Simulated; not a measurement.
# Ionising indium step by step, In to In¹⁶⁺

How much does each further electron of indium cost? Each ion is computed in its NIST ground configuration. The LB94 potential has no energy functional, so minus the highest eigenvalue is the estimate.

The numbers are computed with a radial shooting solver on a logarithmic mesh, Libxc functionals (Dirac Kohn-Sham, LB94 model potential, spin-unpolarised, spherical densities, finite nucleus; open shells fill j = l - 1/2 first), except any that are marked as measured or tabulated.

## Step 1: Starting point

| Quantity | Value |
| --- | --- |
| element | indium (Z = 49) |
| charges | 0 to 16 |
| first configuration | [Kr] 4d10 5s2 5p1 |
| last configuration | [Ar] 3d10 4s2 4p3 |

LB94 adds a gradient term to the LDA potential that gives it a −1/r tail. It is a model potential with no energy functional, so Etot and Exc are not given.

## Step 2: In, [Kr] 4d10 5s2 5p1

Input:

```text
Z 49
configuration [Kr] 4d10 5s2 5p1
relativity Dirac
functional lda,pw
model_potential LB94
spin unpolarised
j_filling energy
nucleus finite rms 4.6156 fm
c 137.035999084
```

## Step 3: In⁺, [Kr] 4d10 5s2

Input: that of step 2 with these lines changed.

```diff
@@ -1,3 +1,3 @@
 Z 49
-configuration [Kr] 4d10 5s2 5p1
+configuration [Kr] 4d10 5s2
 relativity Dirac
```

## Step 4: In²⁺, [Kr] 4d10 5s1

Input: that of step 3 with these lines changed.

```diff
@@ -1,3 +1,3 @@
 Z 49
-configuration [Kr] 4d10 5s2
+configuration [Kr] 4d10 5s1
 relativity Dirac
```

## Step 5: In³⁺, [Kr] 4d10

Input: that of step 4 with these lines changed.

```diff
@@ -1,3 +1,3 @@
 Z 49
-configuration [Kr] 4d10 5s1
+configuration [Kr] 4d10
 relativity Dirac
```

## Step 6: In⁴⁺, [Kr] 4d9

Input: that of step 5 with these lines changed.

```diff
@@ -1,3 +1,3 @@
 Z 49
-configuration [Kr] 4d10
+configuration [Kr] 4d9 5s0 5p0
 relativity Dirac
```

## Step 7: In⁵⁺, [Kr] 4d8

Input: that of step 6 with these lines changed.

```diff
@@ -1,3 +1,3 @@
 Z 49
-configuration [Kr] 4d9 5s0 5p0
+configuration [Kr] 4d8
 relativity Dirac
```

## Step 8: In⁶⁺, [Kr] 4d7

Input: that of step 7 with these lines changed.

```diff
@@ -1,3 +1,3 @@
 Z 49
-configuration [Kr] 4d8
+configuration [Kr] 4d7
 relativity Dirac
```

## Step 9: In⁷⁺, [Kr] 4d6

Input: that of step 8 with these lines changed.

```diff
@@ -1,3 +1,3 @@
 Z 49
-configuration [Kr] 4d7
+configuration [Kr] 4d6 5s0 5p0
 relativity Dirac
```

## Step 10: In⁸⁺, [Kr] 4d5

Input: that of step 9 with these lines changed.

```diff
@@ -1,3 +1,3 @@
 Z 49
-configuration [Kr] 4d6 5s0 5p0
+configuration [Kr] 4d5 5s0 5p0
 relativity Dirac
```

## Step 11: In⁹⁺, [Kr] 4d4

Input: that of step 10 with these lines changed.

```diff
@@ -1,3 +1,3 @@
 Z 49
-configuration [Kr] 4d5 5s0 5p0
+configuration [Kr] 4d4
 relativity Dirac
```

## Step 12: In¹⁰⁺, [Kr] 4d3

Input: that of step 11 with these lines changed.

```diff
@@ -1,3 +1,3 @@
 Z 49
-configuration [Kr] 4d4
+configuration [Kr] 4d3 5s0 5p0
 relativity Dirac
```

## Step 13: In¹¹⁺, [Kr] 4d2

Input: that of step 12 with these lines changed.

```diff
@@ -1,3 +1,3 @@
 Z 49
-configuration [Kr] 4d3 5s0 5p0
+configuration [Kr] 4d2
 relativity Dirac
```

## Step 14: In¹²⁺, [Kr] 4d1

Input: that of step 13 with these lines changed.

```diff
@@ -1,3 +1,3 @@
 Z 49
-configuration [Kr] 4d2
+configuration [Kr] 4d1 5s0 5p0
 relativity Dirac
```

## Step 15: In¹³⁺, [Kr]

Input: that of step 14 with these lines changed.

```diff
@@ -1,3 +1,3 @@
 Z 49
-configuration [Kr] 4d1 5s0 5p0
+configuration [Kr]
 relativity Dirac
```

## Step 16: In¹⁴⁺, [Ar] 3d10 4s2 4p5

Input: that of step 15 with these lines changed.

```diff
@@ -1,3 +1,3 @@
 Z 49
-configuration [Kr]
+configuration [Ar] 3d10 4s2 4p5
 relativity Dirac
```

## Step 17: In¹⁵⁺, [Ar] 3d10 4s2 4p4

Input: that of step 16 with these lines changed.

```diff
@@ -1,3 +1,3 @@
 Z 49
-configuration [Ar] 3d10 4s2 4p5
+configuration [Ar] 3d10 4s2 4p4
 relativity Dirac
```

## Step 18: In¹⁶⁺, [Ar] 3d10 4s2 4p3

Input: that of step 17 with these lines changed.

```diff
@@ -1,3 +1,3 @@
 Z 49
-configuration [Ar] 3d10 4s2 4p4
+configuration [Ar] 3d10 4s2 4p3
 relativity Dirac
```

What does the calculation give? Wanted: for each run, species; configuration; −ε(HOMO); NIST; error.

As calculated:

```
species      configuration  −ε(HOMO) (eV)       NIST (eV)  error (%)
     In  [Kr] 4d10 5s2 5p1          6.450    5.786 (exp.)      +11.5
    In⁺      [Kr] 4d10 5s2         20.842   18.870 (exp.)      +10.4
   In²⁺      [Kr] 4d10 5s1         30.790   28.044 (exp.)       +9.8
   In³⁺          [Kr] 4d10         56.526    55.45 (exp.)       +1.9
   In⁴⁺           [Kr] 4d9         74.164  69 (semi-emp.)       +7.0
   In⁵⁺           [Kr] 4d8         92.896     90 (theory)       +3.2
   In⁶⁺           [Kr] 4d7         112.63    109 (theory)       +3.3
   In⁷⁺           [Kr] 4d6         133.30    130 (theory)       +2.5
   In⁸⁺           [Kr] 4d5         154.85    156 (theory)       -0.7
   In⁹⁺           [Kr] 4d4         178.54    178 (theory)       +0.3
  In¹⁰⁺           [Kr] 4d3         201.89    201 (theory)       +0.4
  In¹¹⁺           [Kr] 4d2         226.03    226 (theory)       +0.0
  In¹²⁺           [Kr] 4d1         250.96    249 (theory)       +0.8
  In¹³⁺               [Kr]         342.12    341 (theory)       +0.3
  In¹⁴⁺  [Ar] 3d10 4s2 4p5         369.83    368 (theory)       +0.5
  In¹⁵⁺  [Ar] 3d10 4s2 4p4         398.10    396 (theory)       +0.5
  In¹⁶⁺  [Ar] 3d10 4s2 4p3         426.95    425 (theory)       +0.5
```

In words: Reference values: NIST Atomic Spectra Database (exp. measured, semi-emp. semi-empirical, theory a theoretical value adopted there). Per unit of the charge left behind, the cost jumps most at In⁺ ([Kr] 4d10 5s2): from 6.450 to 20.842 eV. There the highest level belongs to another shell. Against the measured or semi-empirical entries the eigenvalue estimates err by +8.1 % on average (signed), at worst +11.5 % (In). Spin polarisation and multiplet splitting are left out.

**Sources of the measured values.**

From NIST Atomic Spectra Database: ionisation energy of In 5.78636 eV; ionisation energy of In⁺ 18.8704 eV; ionisation energy of In²⁺ 28.0441 eV; ionisation energy of In³⁺ 55.45 ± 0.04 eV.

Timing: 17 timed runs behind this needed 0.09 to 3.5 s of wall time each (median 0.12 s), on one thread (processor not recorded).
